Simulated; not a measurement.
# Cl2GaHSe: trial inputs and their diagnosis

Aim: try 3 inputs for Cl2GaHSe as typed, read how each ends, and find what has to change.

Computed with an electronic-structure code, Gaussian basis. Level: the settings change from run to run.

### Step 1. The relaxed structure

The geometry comes from an earlier relaxation with PBE0-D4 in a triple-zeta def2 set; it is a stationary point.

5 atoms, charge 0, spin multiplicity 1.

Atoms are counted from 1 here; the program's logs count them from 0.

Bond lengths: Cl1–Ga2 2.125 Å, Ga2–Cl3 2.127 Å, Ga2–Se4 2.299 Å, Se4–H5 1.470 Å. Angles: Cl1–Ga2–Cl3 117.8°, Cl1–Ga2–Se4 120.0°, Cl3–Ga2–Se4 122.1°, Ga2–Se4–H5 90.8°.

### Step 2. Attempt 1

The input, in.yaml:

```yaml
crystal:
  periodic: [false, false, false]
  atoms:
    - {symbol: Cl, position_ang: [1.518605, -0.846160, 1.933759]}
    - {symbol: Ga, position_ang: [0.217837, -0.370543, 0.335162]}
    - {symbol: Cl, position_ang: [-0.522059, -1.976069, -0.663706]}
    - {symbol: Se, position_ang: [-0.113601, 1.815096, -0.223953]}
    - {symbol: H, position_ang: [-1.041824, 1.355207, -1.357898]}
basis:
  gaussian: {orbitals: ANO-RCC-VTZP}
magnetization: {spin_polarized: true, initial_magnetization: 1}
hamiltonian: {xc: {name: LC-wPBE}}
scf: {lower_state_search: light}
output: {forces: true}
```

Command:

```
$ dft run in.yaml --threads 4 --pin off --events-out ev --progress --plain --max-ram 10444MiB
```

Standard output:

```text
Error: a molecule whose nuclei and cores have a total charge of 100 cannot have a net charge of 0 together with 1 unpaired electrons
```

It took 0.05 s on 4 threads of Arm Neoverse V2, shared host.

**Diagnosis.** The program refused the input. The number of unpaired electrons doesn't fit the electron count. Its coordinates are also moved off the relaxed structure (shortest distance 1.54 Å, against 1.47 Å), and have to be restored too. Cure: make charge and initial_magnetization agree: an even electron count takes an even number of unpaired electrons.

### Step 3. Attempt 2

The input, in.yaml:

```yaml
crystal:
  periodic: [false, false, false]
  atoms:
    - {symbol: Cl, position_ang: [1.123253, -0.564673, 1.439294]}
    - {symbol: Ga, position_ang: [0.162878, -0.349247, 0.274340]}
    - {symbol: Cl, position_ang: [-0.535109, -1.414680, -0.461721]}
    - {symbol: Se, position_ang: [-0.161689, 1.187001, -0.224359]}
    - {symbol: H, position_ang: [-0.666502, 0.909243, -0.841298]}
basis:
  gaussian: {orbitals: def2-TZVPP, final_grid: {core_spheres: 5, valence_spheres: 4, degree: 11}, point_charges: [{charge: 2.00, position_ang: [5.336, 0.653, -0.760]}]}
total_charge: -1
magnetization: {spin_polarized: true, initial_magnetization: 1}
hamiltonian: {xc: {name: revPBE}, dispersion: d4}
scf: {lower_state_search: off}
output: {forces: true}
```

Same command.

Standard output, cut to the lines that bear on the results:

```text
Functional definition: revPBE
  name "revPBE"
  cite "Zhang & Yang, Phys. Rev. Lett. 80, 890 (1998) doi:10.1103/PhysRevLett.80.890"
  cite "Perdew, Burke & Ernzerhof, Phys. Rev. Lett. 77, 3865 (1996) doi:10.1103/PhysRevLett.77.3865"
[...]
1402 factors; their error is unknown
[...]
mean field -142740.05380190 eV, -5245.6002245362 hartree, gradient 4.1e-6 eV, S^2 0.750564; 0 other end points of the search recorded, 0 dependent functions left out
[...]
reference -142740.05386229 eV, -5245.6002267558 hartree; 51, 50 occupied and 143, 144 virtual orbitals, 1402 factors
Total energy: -142740.65515763 eV, -5245.6223239518 hartree
Atom 0 at     1.123253    -0.564673     1.439294 Å, force    29.594571    -7.081021    37.033522 eV/Å
Atom 1 at     0.162878    -0.349247     0.274340 Å, force     9.531977    11.941316     4.750469 eV/Å
Atom 2 at    -0.535109    -1.414680    -0.461721 Å, force   -28.306018   -43.895980   -29.092382 eV/Å
Atom 3 at    -0.161689     1.187001    -0.224359 Å, force    38.241678    63.333901    45.278141 eV/Å
Atom 4 at    -0.666502     0.909243    -0.841298 Å, force   -47.293400   -23.932640   -58.232425 eV/Å
Dipole moment:    -1.554373    -0.095824     0.296700 e Å
Checks for a lower state left out: stability, starts, cluster_reference, orbital_swaps, neighbouring_geometries, increment
```

Wall time 1.6 s (4 threads of Arm Neoverse V2, shared host).

What is wrong: The run converged, but a converged run isn't a right one. The geometry is squeezed well below its size. The shortest distance is 0.84 Å (Se4–H5), against 1.47 Å in the relaxed molecule. It also asks for charge -1 and multiplicity 2, another species or state than the molecule above. Its coordinates are also moved off the relaxed structure (shortest distance 0.84 Å, against 1.47 Å), and have to be restored too. Its energy is no property of the relaxed molecule. Fix: use the relaxed coordinates, and remove the point charge, and set charge and spin to those of the species named.

### Step 4. Attempt 3

The input, in.yaml:

```yaml
crystal:
  periodic: [false, false, false]
  atoms:
    - {symbol: Cl, position_ang: [1.565163, -0.816295, 1.955063]}
    - {symbol: Ga, position_ang: [0.270790, -0.384515, 0.326106]}
    - {symbol: Cl, position_ang: [-0.593279, -2.024805, -0.717044]}
    - {symbol: Se, position_ang: [-0.155413, 1.797256, -0.258205]}
    - {symbol: H, position_ang: [-1.037461, 1.354659, -1.347320]}
basis:
  gaussian: {orbitals: def2-TZVPP}
total_charge: 1
magnetization: {spin_polarized: true, initial_magnetization: 1}
hamiltonian: {xc: {name: HF}}
correlation: {method: mp2, frozen_orbitals: {Cl: 0}}
accuracy: high
```

The command is unchanged.

Standard output:

```text
Functional definition: HF
  name "HF"
  cite "Fock, Z. Phys. 61, 126 (1930) doi:10.1007/BF01340294"
  parent pbe
  exchange = exact_x
  correlation = 0
Error: "frozen_orbitals" has no count for Ga
```

Run time: 0.05 s. Hardware: 4 threads of Arm Neoverse V2, shared host.

What is wrong: The program refused the input. Frozen orbitals are typed for one element alone, and the program wants a count for each. It also asks for charge 1 and multiplicity 2, another species or state than the molecule above. Fix: leave frozen_orbitals out, or give every element a count that its core really has, and set charge and spin to those of the species named.

### Step 5. Summary

```tsv
attempt	level	ended	cause	time
1	LC-wPBE/ANO-RCC-VTZP	refused	the number of unpaired electrons doesn't fit the electron count	0.05 s
2	revPBE/def2-TZVPP	converged	the geometry is squeezed well below its size	1.6 s
3	MP2/def2-TZVPP	refused	frozen orbitals are typed for one element alone, and the program wants a count for each	0.05 s
```

2 refused, 1 converged. A refusal costs next to no computing time. The dangerous case is the input that converges on a wrong geometry, charge, spin, basis or grid: often only a look at the input shows it.
